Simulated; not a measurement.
# InH₃ (triplet): SPW92, PBE, r2SCAN, PBE0, B3LYP over vertical spin and charge gaps and displaced geometries, def2-TZVPP, part 2 of 3


## Step 16: r2SCAN, displaced geometry v1

The input, in.yaml:

```yaml
crystal:
  periodic: [false, false, false]
  atoms:
    - {symbol: In, position_ang: [0.000080, 0.016971, -0.037698]}
    - {symbol: H, position_ang: [-0.000753, -1.742522, -0.287025]}
    - {symbol: H, position_ang: [0.431756, -0.063936, 2.275740]}
    - {symbol: H, position_ang: [-0.440111, -0.126750, 2.305543]}
basis:
  gaussian: {orbitals: def2-TZVPP}
magnetization: {spin_polarized: true, initial_magnetization: 2}
hamiltonian: {xc: {name: r2SCAN}}
output: {forces: true}
```

Run with:

```console
dft run in.yaml --threads 1 --pin off --events-out ev --progress --plain --max-ram 2393MiB
```

Output:

```text
Functional definition: r2SCAN
  name "r2SCAN"
  cite "Furness, Kaplan, Ning, Perdew & Sun, J. Phys. Chem. Lett. 11, 8208 (2020) doi:10.1021/acs.jpclett.0c02405"
  cite "Furness, Kaplan, Ning, Perdew & Sun, J. Phys. Chem. Lett. 11, 9248 (2020) doi:10.1021/acs.jpclett.0c03077"
  parent r2scan
  parameter k0 = 0.174
  parameter k1 = 0.065
  parameter a1 = 4.9479
  exchange = r2scan_x(k0 = k0, k1 = k1, a1 = a1)
  correlation = r2scan_c
565 factors; their error is unknown
mean field evaluation 1: about -5220.3749 eV, gradient 1.1e1 eV
mean field evaluation 2: about -5219.9656 eV, gradient 1.6e1 eV
mean field evaluation 4: about -5221.4067 eV, gradient 6.2e-1 eV
mean field evaluation 8: about -5221.4065 eV, gradient 3.4e-2 eV
mean field evaluation 16: about -5221.4065 eV, gradient 5.8e-5 eV
mean field -5221.40646285 eV, -191.8831483135 hartree, gradient 5.8e-5 eV, S^2 2.009971; 0 other end points of the search recorded, 0 dependent functions left out
the calculation of the forces begins
reference -5221.40648862 eV, -191.8831492605 hartree; 13, 11 occupied and 79, 81 virtual orbitals, 565 factors
Total energy: -5221.40648862 eV, -191.8831492605 hartree
Atom 0 at     0.000080     0.016971    -0.037698 Å, force    -0.022181    -0.209161     0.242441 eV/Å
Atom 1 at    -0.000753    -1.742522    -0.287025 Å, force     0.014332     0.182721     0.006875 eV/Å
Atom 2 at     0.431756    -0.063936     2.275740 Å, force    -1.976635    -0.159101    -0.041306 eV/Å
Atom 3 at    -0.440111    -0.126750     2.305543 Å, force     1.984484     0.185542    -0.208011 eV/Å
Dipole moment:     0.002599     0.090087     0.036587 e Å
```

It took 7 s on 1 thread of Intel Xeon at 2.50GHz, shared host.

From the report: ⟨S²⟩ of the determinant 2.010 (pure triplet: 2.00).

From charge 0, triplet: +0.120 eV.

## Step 17: r2SCAN, displaced geometry v2

The input, in.yaml:

```yaml
crystal:
  periodic: [false, false, false]
  atoms:
    - {symbol: In, position_ang: [0.002209, 0.017846, -0.038771]}
    - {symbol: H, position_ang: [-0.162665, -1.717130, -0.265351]}
    - {symbol: H, position_ang: [0.298500, -0.130278, 2.331846]}
    - {symbol: H, position_ang: [-0.387481, -0.185547, 2.350060]}
basis:
  gaussian: {orbitals: def2-TZVPP}
magnetization: {spin_polarized: true, initial_magnetization: 2}
hamiltonian: {xc: {name: r2SCAN}}
```

The command is unchanged.

Output, shortened:

```text
Functional definition: r2SCAN
  name "r2SCAN"
  cite "Furness, Kaplan, Ning, Perdew & Sun, J. Phys. Chem. Lett. 11, 8208 (2020) doi:10.1021/acs.jpclett.0c02405"
  cite "Furness, Kaplan, Ning, Perdew & Sun, J. Phys. Chem. Lett. 11, 9248 (2020) doi:10.1021/acs.jpclett.0c03077"
  parent r2scan
[...]
565 factors; their error is unknown
[...]
mean field -5221.41618196 eV, -191.8835054840 hartree, gradient 5.3e-5 eV, S^2 2.009335; 0 other end points of the search recorded, 0 dependent functions left out
reference -5221.41620801 eV, -191.8835064414 hartree; 13, 11 occupied and 79, 81 virtual orbitals, 565 factors
Total energy: -5221.41620801 eV, -191.8835064414 hartree
```

It took 5.5 s on 1 thread of Intel Xeon at 2.50GHz, shared host.

From the report: ⟨S²⟩ of the determinant 2.009 (pure triplet: 2.00).

From charge 0, triplet: +0.110 eV.

## Step 18: PBE0, charge 0, triplet

The input, in.yaml:

```yaml
crystal:
  periodic: [false, false, false]
  atoms:
    - {symbol: In, position_ang: [0.000000, 0.017034, -0.038458]}
    - {symbol: H, position_ang: [0.000000, -1.726316, -0.276632]}
    - {symbol: H, position_ang: [0.384545, -0.107040, 2.328746]}
    - {symbol: H, position_ang: [-0.384545, -0.107040, 2.328746]}
basis:
  gaussian: {orbitals: def2-TZVPP}
magnetization: {spin_polarized: true, initial_magnetization: 2}
hamiltonian: {xc: {name: PBE0}}
output: {orbitals: {seedname: orbitals}}
```

Launched as before.

Output, shortened:

```text
Functional definition: PBE0
  name "PBE0"
  cite "Adamo & Barone, J. Chem. Phys. 110, 6158 (1999) doi:10.1063/1.478522"
  cite "Perdew, Burke & Ernzerhof, Phys. Rev. Lett. 77, 3865 (1996) doi:10.1103/PhysRevLett.77.3865"
  parent pbe
[...]
658 factors; their error is unknown
[...]
mean field -5219.46384146 eV, -191.8117582942 hartree, gradient 2.2e-5 eV, S^2 2.006854; 1 other end points of the search recorded, 0 dependent functions left out
reference -5219.46388311 eV, -191.8117598246 hartree; 13, 11 occupied and 79, 81 virtual orbitals, 658 factors
Total energy: -5219.46388311 eV, -191.8117598246 hartree
```

Wall time 4.2 s (1 thread of Intel Xeon at 2.50GHz, shared host).

From the report: ⟨S²⟩ of the determinant 2.007 (pure triplet: 2.00).

## Step 19: PBE0, charge 0, singlet

in.yaml: that of step 18 with these lines changed.

```diff
@@ -9,4 +9,4 @@
   gaussian: {orbitals: def2-TZVPP}
-magnetization: {spin_polarized: true, initial_magnetization: 2}
+magnetization: {spin_polarized: true, initial_magnetization: 0}
 hamiltonian: {xc: {name: PBE0}}
-output: {orbitals: {seedname: orbitals}}
+output: {forces: true, orbitals: {seedname: orbitals}}
```

The command is unchanged.

Output, shortened:

```text
Functional definition: PBE0
  name "PBE0"
  cite "Adamo & Barone, J. Chem. Phys. 110, 6158 (1999) doi:10.1063/1.478522"
  cite "Perdew, Burke & Ernzerhof, Phys. Rev. Lett. 77, 3865 (1996) doi:10.1103/PhysRevLett.77.3865"
  parent pbe
[...]
658 factors; their error is unknown
[...]
mean field -5221.04629729 eV, -191.8699124730 hartree, gradient 5.2e-5 eV, S^2 0.000000; 1 other end points of the search recorded, 0 dependent functions left out
[...]
Total energy: -5221.04633202 eV, -191.8699137495 hartree
Atom 0 at     0.000000     0.017034    -0.038458 Å, force     0.000000     1.077198    -0.882299 eV/Å
Atom 1 at     0.000000    -1.726316    -0.276632 Å, force    -0.000000    -0.852311     0.135787 eV/Å
Atom 2 at     0.384545    -0.107040     2.328746 Å, force    -0.735832    -0.112444     0.373256 eV/Å
Atom 3 at    -0.384545    -0.107040     2.328746 Å, force     0.735832    -0.112444     0.373256 eV/Å
Dipole moment:    -0.000000     0.050776     0.260787 e Å
```

Wall time 4.3 s (1 thread of Intel Xeon at 2.50GHz, shared host).

From the report: ⟨S²⟩ of the determinant 0.000 (pure singlet: 0.00).

From charge 0, triplet: -1.582 eV.

The fields below are evaluated on a grid from the run's orbitals.

Frontier orbitals at PBE0/def2-TZVPP (alpha spin), with the share of their density that lies nearest to each atom:

| orbital | energy (eV) | lies on |
| --- | --- | --- |
| HOMO | -5.42 | In1 59 %; H2 35 % |
| LUMO | -1.91 | In1 61 %; H2, H3, H4 about 13 % each |

ELF in a plane through or near 2 of the atoms.

Values, 10 rows by 14 columns:
```
0.00 0.00 0.00 0.07 0.42 0.76 0.80 0.59 0.33 0.12 0.01 0.00 0.00 0.00
0.00 0.00 0.07 0.58 0.87 0.93 0.95 0.97 0.89 0.27 0.00 0.00 0.00 0.00
0.00 0.00 0.12 0.51 0.55 0.37 0.46 0.84 0.86 0.23 0.00 0.00 0.00 0.00
0.00 0.00 0.04 0.23 0.26 0.74 0.73 0.33 0.25 0.05 0.05 0.00 0.00 0.00
0.00 0.00 0.10 0.31 0.24 0.72 0.74 0.16 0.49 0.98 0.98 0.60 0.01 0.00
0.00 0.12 0.91 0.98 0.97 0.39 0.21 0.11 0.99 1.00 1.00 0.89 0.02 0.00
0.00 0.16 0.98 1.00 1.00 0.99 0.57 0.06 0.96 1.00 0.99 0.56 0.00 0.00
0.00 0.02 0.75 0.99 1.00 0.98 0.56 0.01 0.13 0.51 0.24 0.01 0.00 0.00
0.00 0.00 0.03 0.30 0.53 0.39 0.08 0.00 0.00 0.00 0.00 0.00 0.00 0.00
0.00 0.00 0.00 0.00 0.00 0.00 0.00 0.00 0.00 0.00 0.00 0.00 0.00 0.00
```
The map spans 8.7 Å across and 7.0 Å up, centred on the molecule. Atoms in the plane (x, y in Å): In1 (-0.8, 0.9), H2 (-1.7, -0.6).

log10 of the density (e/Å³) in the same plane.

Ten even steps from ' ' (-4.0) to '@' (1.3):
```
        ....::::::------------::::::::::....            
      ....::::------========------::::......            
      ..::::----====++++++======----::::..              
    ..::::----====++++++++++++====----::....            
    ..::----==++++**********++++====--::::..            
    ..::----==++**####%%####**++++==--::::....          
    ..::--====++**%%@@@@@@%%**++++====----::....        
    ..::--==++**##@@@@@@@@@@****++++++====--::..        
  ....----==++****%%@@@@@@%%**********++++==--::..      
  ..::--====++****##%%%%%%##******####**++==--::..      
  ..::--==++****######******++**######**++==--::..      
....::--==++**######****++++++++**####**++==--::..      
....::--==++++**##****++++====++++++++++====--::..      
  ..::--====++******++++====--============--::..        
  ....::----====++======----------------::::....        
    ..::::----========----::::::::::::::....            
      ....::::::----::::::::..........                  
        ....::::::::::......                            
              ........                                  
                                                        
```
The map spans 8.7 Å across and 7.0 Å up, centred on the molecule. Atoms in the plane (x, y in Å): In1 (-0.8, 0.9), H2 (-1.7, -0.6).

On the surface of density 0.002 e/bohr³ the electrostatic potential runs from -1.09 to 2.15 V.

## Step 20: PBE0, charge 0, quintet

in.yaml: that of step 19 with these lines changed.

```diff
@@ -9,3 +9,3 @@
   gaussian: {orbitals: def2-TZVPP}
-magnetization: {spin_polarized: true, initial_magnetization: 0}
+magnetization: {spin_polarized: true, initial_magnetization: 4}
 hamiltonian: {xc: {name: PBE0}}
```

Same command.

Output, shortened:

```text
Functional definition: PBE0
  name "PBE0"
  cite "Adamo & Barone, J. Chem. Phys. 110, 6158 (1999) doi:10.1063/1.478522"
  cite "Perdew, Burke & Ernzerhof, Phys. Rev. Lett. 77, 3865 (1996) doi:10.1103/PhysRevLett.77.3865"
  parent pbe
[...]
658 factors; their error is unknown
[...]
mean field -5213.21392576 eV, -191.5820781283 hartree, gradient 4.5e-5 eV, S^2 6.003244; 0 other end points of the search recorded, 0 dependent functions left out
[...]
Total energy: -5213.21397137 eV, -191.5820798047 hartree
Atom 0 at     0.000000     0.017034    -0.038458 Å, force    -0.000000     2.656540    -0.671717 eV/Å
Atom 1 at     0.000000    -1.726316    -0.276632 Å, force     0.000000    -2.558734    -0.284838 eV/Å
Atom 2 at     0.384545    -0.107040     2.328746 Å, force    -0.088948    -0.048903     0.478278 eV/Å
Atom 3 at    -0.384545    -0.107040     2.328746 Å, force     0.088948    -0.048903     0.478278 eV/Å
Dipole moment:    -0.000000    -0.246110     0.294096 e Å
```

It took 3.7 s on 1 thread of Intel Xeon at 2.50GHz, shared host.

From the report: ⟨S²⟩ of the determinant 6.003 (pure quintet: 6.00).

From charge 0, triplet: +6.250 eV.

## Step 21: PBE0, charge 1, doublet

in.yaml: that of step 20 with these lines changed.

```diff
@@ -9,4 +9,5 @@
   gaussian: {orbitals: def2-TZVPP}
-magnetization: {spin_polarized: true, initial_magnetization: 4}
+total_charge: 1
+magnetization: {spin_polarized: true, initial_magnetization: 1}
 hamiltonian: {xc: {name: PBE0}}
-output: {forces: true, orbitals: {seedname: orbitals}}
+output: {orbitals: {seedname: orbitals}}
```

Launched as before.

Output, shortened:

```text
Functional definition: PBE0
  name "PBE0"
  cite "Adamo & Barone, J. Chem. Phys. 110, 6158 (1999) doi:10.1063/1.478522"
  cite "Perdew, Burke & Ernzerhof, Phys. Rev. Lett. 77, 3865 (1996) doi:10.1103/PhysRevLett.77.3865"
  parent pbe
[...]
658 factors; their error is unknown
[...]
mean field -5213.44475945 eV, -191.5905611099 hartree, gradient 7.1e-6 eV, S^2 0.761512; 0 other end points of the search recorded, 0 dependent functions left out
reference -5213.44478521 eV, -191.5905620567 hartree; 12, 11 occupied and 80, 81 virtual orbitals, 658 factors
Total energy: -5213.44478521 eV, -191.5905620567 hartree
```

Wall time 3.9 s (1 thread of Intel Xeon at 2.50GHz, shared host).

From the report: ⟨S²⟩ of the determinant 0.762 (pure doublet: 0.75).

From charge 0, triplet: +6.019 eV.

## Step 22: PBE0, charge 1, quartet

in.yaml: that of step 21 with these lines changed.

```diff
@@ -10,4 +10,4 @@
 total_charge: 1
-magnetization: {spin_polarized: true, initial_magnetization: 1}
+magnetization: {spin_polarized: true, initial_magnetization: 3}
 hamiltonian: {xc: {name: PBE0}}
-output: {orbitals: {seedname: orbitals}}
+output: {forces: true, orbitals: {seedname: orbitals}}
```

The command is unchanged.

Output, shortened:

```text
Functional definition: PBE0
  name "PBE0"
  cite "Adamo & Barone, J. Chem. Phys. 110, 6158 (1999) doi:10.1063/1.478522"
  cite "Perdew, Burke & Ernzerhof, Phys. Rev. Lett. 77, 3865 (1996) doi:10.1103/PhysRevLett.77.3865"
  parent pbe
[...]
658 factors; their error is unknown
[...]
mean field -5207.54796057 eV, -191.3738577481 hartree, gradient 5.8e-6 eV, S^2 3.752610; 1 other end points of the search recorded, 0 dependent functions left out
[...]
Total energy: -5207.54799779 eV, -191.3738591159 hartree
Atom 0 at     0.000000     0.017034    -0.038458 Å, force    -0.000000     3.168525     0.965784 eV/Å
Atom 1 at     0.000000    -1.726316    -0.276632 Å, force    -0.000000    -3.077000    -0.244784 eV/Å
Atom 2 at     0.384545    -0.107040     2.328746 Å, force     0.659006    -0.045763    -0.360500 eV/Å
Atom 3 at    -0.384545    -0.107040     2.328746 Å, force    -0.659006    -0.045763    -0.360500 eV/Å
Dipole moment:    -0.000000    -0.347217     0.201793 e Å
```

Wall time 4.7 s (1 thread of Intel Xeon at 2.50GHz, shared host).

From the report: ⟨S²⟩ of the determinant 3.753 (pure quartet: 3.75).

From charge 0, triplet: +11.916 eV.

## Step 23: PBE0, displaced geometry v1

The input, in.yaml:

```yaml
crystal:
  periodic: [false, false, false]
  atoms:
    - {symbol: In, position_ang: [0.000080, 0.016971, -0.037698]}
    - {symbol: H, position_ang: [-0.000753, -1.742522, -0.287025]}
    - {symbol: H, position_ang: [0.431756, -0.063936, 2.275740]}
    - {symbol: H, position_ang: [-0.440111, -0.126750, 2.305543]}
basis:
  gaussian: {orbitals: def2-TZVPP}
magnetization: {spin_polarized: true, initial_magnetization: 2}
hamiltonian: {xc: {name: PBE0}}
output: {forces: true, orbitals: {seedname: orbitals}}
```

Same command.

Output, shortened:

```text
Functional definition: PBE0
  name "PBE0"
  cite "Adamo & Barone, J. Chem. Phys. 110, 6158 (1999) doi:10.1063/1.478522"
  cite "Perdew, Burke & Ernzerhof, Phys. Rev. Lett. 77, 3865 (1996) doi:10.1103/PhysRevLett.77.3865"
  parent pbe
[...]
658 factors; their error is unknown
[...]
mean field -5219.33987925 eV, -191.8072027667 hartree, gradient 7.9e-5 eV, S^2 2.007148; 2 other end points of the search recorded, 0 dependent functions left out
[...]
Total energy: -5219.33992078 eV, -191.8072042928 hartree
Atom 0 at     0.000080     0.016971    -0.037698 Å, force    -0.021648    -0.177751     0.156629 eV/Å
Atom 1 at    -0.000753    -1.742522    -0.287025 Å, force     0.012889     0.158700     0.008008 eV/Å
Atom 2 at     0.431756    -0.063936     2.275740 Å, force    -2.048207    -0.165250     0.006771 eV/Å
Atom 3 at    -0.440111    -0.126750     2.305543 Å, force     2.056966     0.184300    -0.171408 eV/Å
Dipole moment:     0.002314     0.090133     0.047311 e Å
```

Wall time 6 s (1 thread of Intel Xeon at 2.50GHz, shared host).

From the report: ⟨S²⟩ of the determinant 2.007 (pure triplet: 2.00).

From charge 0, triplet: +0.124 eV.

## Step 24: PBE0, displaced geometry v2

The input, in.yaml:

```yaml
crystal:
  periodic: [false, false, false]
  atoms:
    - {symbol: In, position_ang: [0.002209, 0.017846, -0.038771]}
    - {symbol: H, position_ang: [-0.162665, -1.717130, -0.265351]}
    - {symbol: H, position_ang: [0.298500, -0.130278, 2.331846]}
    - {symbol: H, position_ang: [-0.387481, -0.185547, 2.350060]}
basis:
  gaussian: {orbitals: def2-TZVPP}
magnetization: {spin_polarized: true, initial_magnetization: 2}
hamiltonian: {xc: {name: PBE0}}
output: {orbitals: {seedname: orbitals}}
```

Same command.

Output, shortened:

```text
Functional definition: PBE0
  name "PBE0"
  cite "Adamo & Barone, J. Chem. Phys. 110, 6158 (1999) doi:10.1063/1.478522"
  cite "Perdew, Burke & Ernzerhof, Phys. Rev. Lett. 77, 3865 (1996) doi:10.1103/PhysRevLett.77.3865"
  parent pbe
[...]
658 factors; their error is unknown
[...]
mean field -5219.34956524 eV, -191.8075587206 hartree, gradient 1.6e-5 eV, S^2 2.006865; 2 other end points of the search recorded, 0 dependent functions left out
reference -5219.34960690 eV, -191.8075602514 hartree; 13, 11 occupied and 79, 81 virtual orbitals, 658 factors
Total energy: -5219.34960690 eV, -191.8075602514 hartree
```

Run time: 4.9 s. Hardware: 1 thread of Intel Xeon at 2.50GHz, shared host.

From the report: ⟨S²⟩ of the determinant 2.007 (pure triplet: 2.00).

From charge 0, triplet: +0.114 eV.

## Step 25: B3LYP, charge 0, triplet

The input, in.yaml:

```yaml
crystal:
  periodic: [false, false, false]
  atoms:
    - {symbol: In, position_ang: [0.000000, 0.017034, -0.038458]}
    - {symbol: H, position_ang: [0.000000, -1.726316, -0.276632]}
    - {symbol: H, position_ang: [0.384545, -0.107040, 2.328746]}
    - {symbol: H, position_ang: [-0.384545, -0.107040, 2.328746]}
basis:
  gaussian: {orbitals: def2-TZVPP}
magnetization: {spin_polarized: true, initial_magnetization: 2}
hamiltonian: {xc: {name: B3LYP}}
```

The command is unchanged.

Output, shortened:

```text
Functional definition: B3LYP
  name "B3LYP"
  cite "Stephens, Devlin, Chabalowski & Frisch, J. Phys. Chem. 98, 11623 (1994) doi:10.1021/j100096a001"
  cite "Becke, Phys. Rev. A 38, 3098 (1988) doi:10.1103/PhysRevA.38.3098"
  cite "Lee, Yang & Parr, Phys. Rev. B 37, 785 (1988) doi:10.1103/PhysRevB.37.785"
  cite "Vosko, Wilk & Nusair, Can. J. Phys. 58, 1200 (1980) doi:10.1139/p80-159"
[...]
642 factors; their error is unknown
[...]
mean field -5221.65501475 eV, -191.8922824272 hartree, gradient 1.8e-5 eV, S^2 2.006009; 1 other end points of the search recorded, 0 dependent functions left out
reference -5221.65524436 eV, -191.8922908652 hartree; 13, 11 occupied and 79, 81 virtual orbitals, 642 factors
Total energy: -5221.65524436 eV, -191.8922908652 hartree
```

It took 4.5 s on 1 thread of Intel Xeon at 2.50GHz, shared host.

From the report: ⟨S²⟩ of the determinant 2.006 (pure triplet: 2.00).

## Step 26: B3LYP, charge 0, singlet

in.yaml: that of step 25 with these lines changed.

```diff
@@ -9,3 +9,3 @@
   gaussian: {orbitals: def2-TZVPP}
-magnetization: {spin_polarized: true, initial_magnetization: 2}
+magnetization: {spin_polarized: true, initial_magnetization: 0}
 hamiltonian: {xc: {name: B3LYP}}
```

Same command.

Output, shortened:

```text
Functional definition: B3LYP
  name "B3LYP"
  cite "Stephens, Devlin, Chabalowski & Frisch, J. Phys. Chem. 98, 11623 (1994) doi:10.1021/j100096a001"
  cite "Becke, Phys. Rev. A 38, 3098 (1988) doi:10.1103/PhysRevA.38.3098"
  cite "Lee, Yang & Parr, Phys. Rev. B 37, 785 (1988) doi:10.1103/PhysRevB.37.785"
  cite "Vosko, Wilk & Nusair, Can. J. Phys. 58, 1200 (1980) doi:10.1139/p80-159"
[...]
642 factors; their error is unknown
[...]
mean field -5223.41907633 eV, -191.9571104944 hartree, gradient 2.3e-5 eV, S^2 0.000000; 1 other end points of the search recorded, 0 dependent functions left out
reference -5223.41930587 eV, -191.9571189299 hartree; 12, 12 occupied and 80, 80 virtual orbitals, 642 factors
Total energy: -5223.41930587 eV, -191.9571189299 hartree
```

Run time: 3.2 s. Hardware: 1 thread of Intel Xeon at 2.50GHz, shared host.

From the report: ⟨S²⟩ of the determinant 0.000 (pure singlet: 0.00).

From charge 0, triplet: -1.764 eV.

## Step 27: B3LYP, charge 0, quintet

in.yaml: that of step 26 with these lines changed.

```diff
@@ -9,3 +9,3 @@
   gaussian: {orbitals: def2-TZVPP}
-magnetization: {spin_polarized: true, initial_magnetization: 0}
+magnetization: {spin_polarized: true, initial_magnetization: 4}
 hamiltonian: {xc: {name: B3LYP}}
```

The command is unchanged.

Output, shortened:

```text
Functional definition: B3LYP
  name "B3LYP"
  cite "Stephens, Devlin, Chabalowski & Frisch, J. Phys. Chem. 98, 11623 (1994) doi:10.1021/j100096a001"
  cite "Becke, Phys. Rev. A 38, 3098 (1988) doi:10.1103/PhysRevA.38.3098"
  cite "Lee, Yang & Parr, Phys. Rev. B 37, 785 (1988) doi:10.1103/PhysRevB.37.785"
  cite "Vosko, Wilk & Nusair, Can. J. Phys. 58, 1200 (1980) doi:10.1139/p80-159"
[...]
642 factors; their error is unknown
[...]
mean field -5215.01415733 eV, -191.6482354184 hartree, gradient 2.0e-5 eV, S^2 6.002362; 0 other end points of the search recorded, 0 dependent functions left out
reference -5215.01438640 eV, -191.6482438364 hartree; 14, 10 occupied and 78, 82 virtual orbitals, 642 factors
Total energy: -5215.01438640 eV, -191.6482438364 hartree
```

Run time: 3.1 s. Hardware: 1 thread of Intel Xeon at 2.50GHz, shared host.

From the report: ⟨S²⟩ of the determinant 6.002 (pure quintet: 6.00).

From charge 0, triplet: +6.641 eV.

## Step 28: B3LYP, charge 1, doublet

in.yaml: that of step 27 with these lines changed.

```diff
@@ -9,3 +9,4 @@
   gaussian: {orbitals: def2-TZVPP}
-magnetization: {spin_polarized: true, initial_magnetization: 4}
+total_charge: 1
+magnetization: {spin_polarized: true, initial_magnetization: 1}
 hamiltonian: {xc: {name: B3LYP}}
```

The command is unchanged.

Output, shortened:

```text
Functional definition: B3LYP
  name "B3LYP"
  cite "Stephens, Devlin, Chabalowski & Frisch, J. Phys. Chem. 98, 11623 (1994) doi:10.1021/j100096a001"
  cite "Becke, Phys. Rev. A 38, 3098 (1988) doi:10.1103/PhysRevA.38.3098"
  cite "Lee, Yang & Parr, Phys. Rev. B 37, 785 (1988) doi:10.1103/PhysRevB.37.785"
  cite "Vosko, Wilk & Nusair, Can. J. Phys. 58, 1200 (1980) doi:10.1139/p80-159"
[...]
642 factors; their error is unknown
[...]
mean field -5215.65891913 eV, -191.6719299773 hartree, gradient 4.9e-6 eV, S^2 0.759126; 0 other end points of the search recorded, 0 dependent functions left out
reference -5215.65911808 eV, -191.6719372887 hartree; 12, 11 occupied and 80, 81 virtual orbitals, 642 factors
Total energy: -5215.65911808 eV, -191.6719372887 hartree
```

It took 4.8 s on 1 thread of Intel Xeon at 2.50GHz, shared host.

From the report: ⟨S²⟩ of the determinant 0.759 (pure doublet: 0.75).

From charge 0, triplet: +5.996 eV.

(Continued in part 3 of 3.)
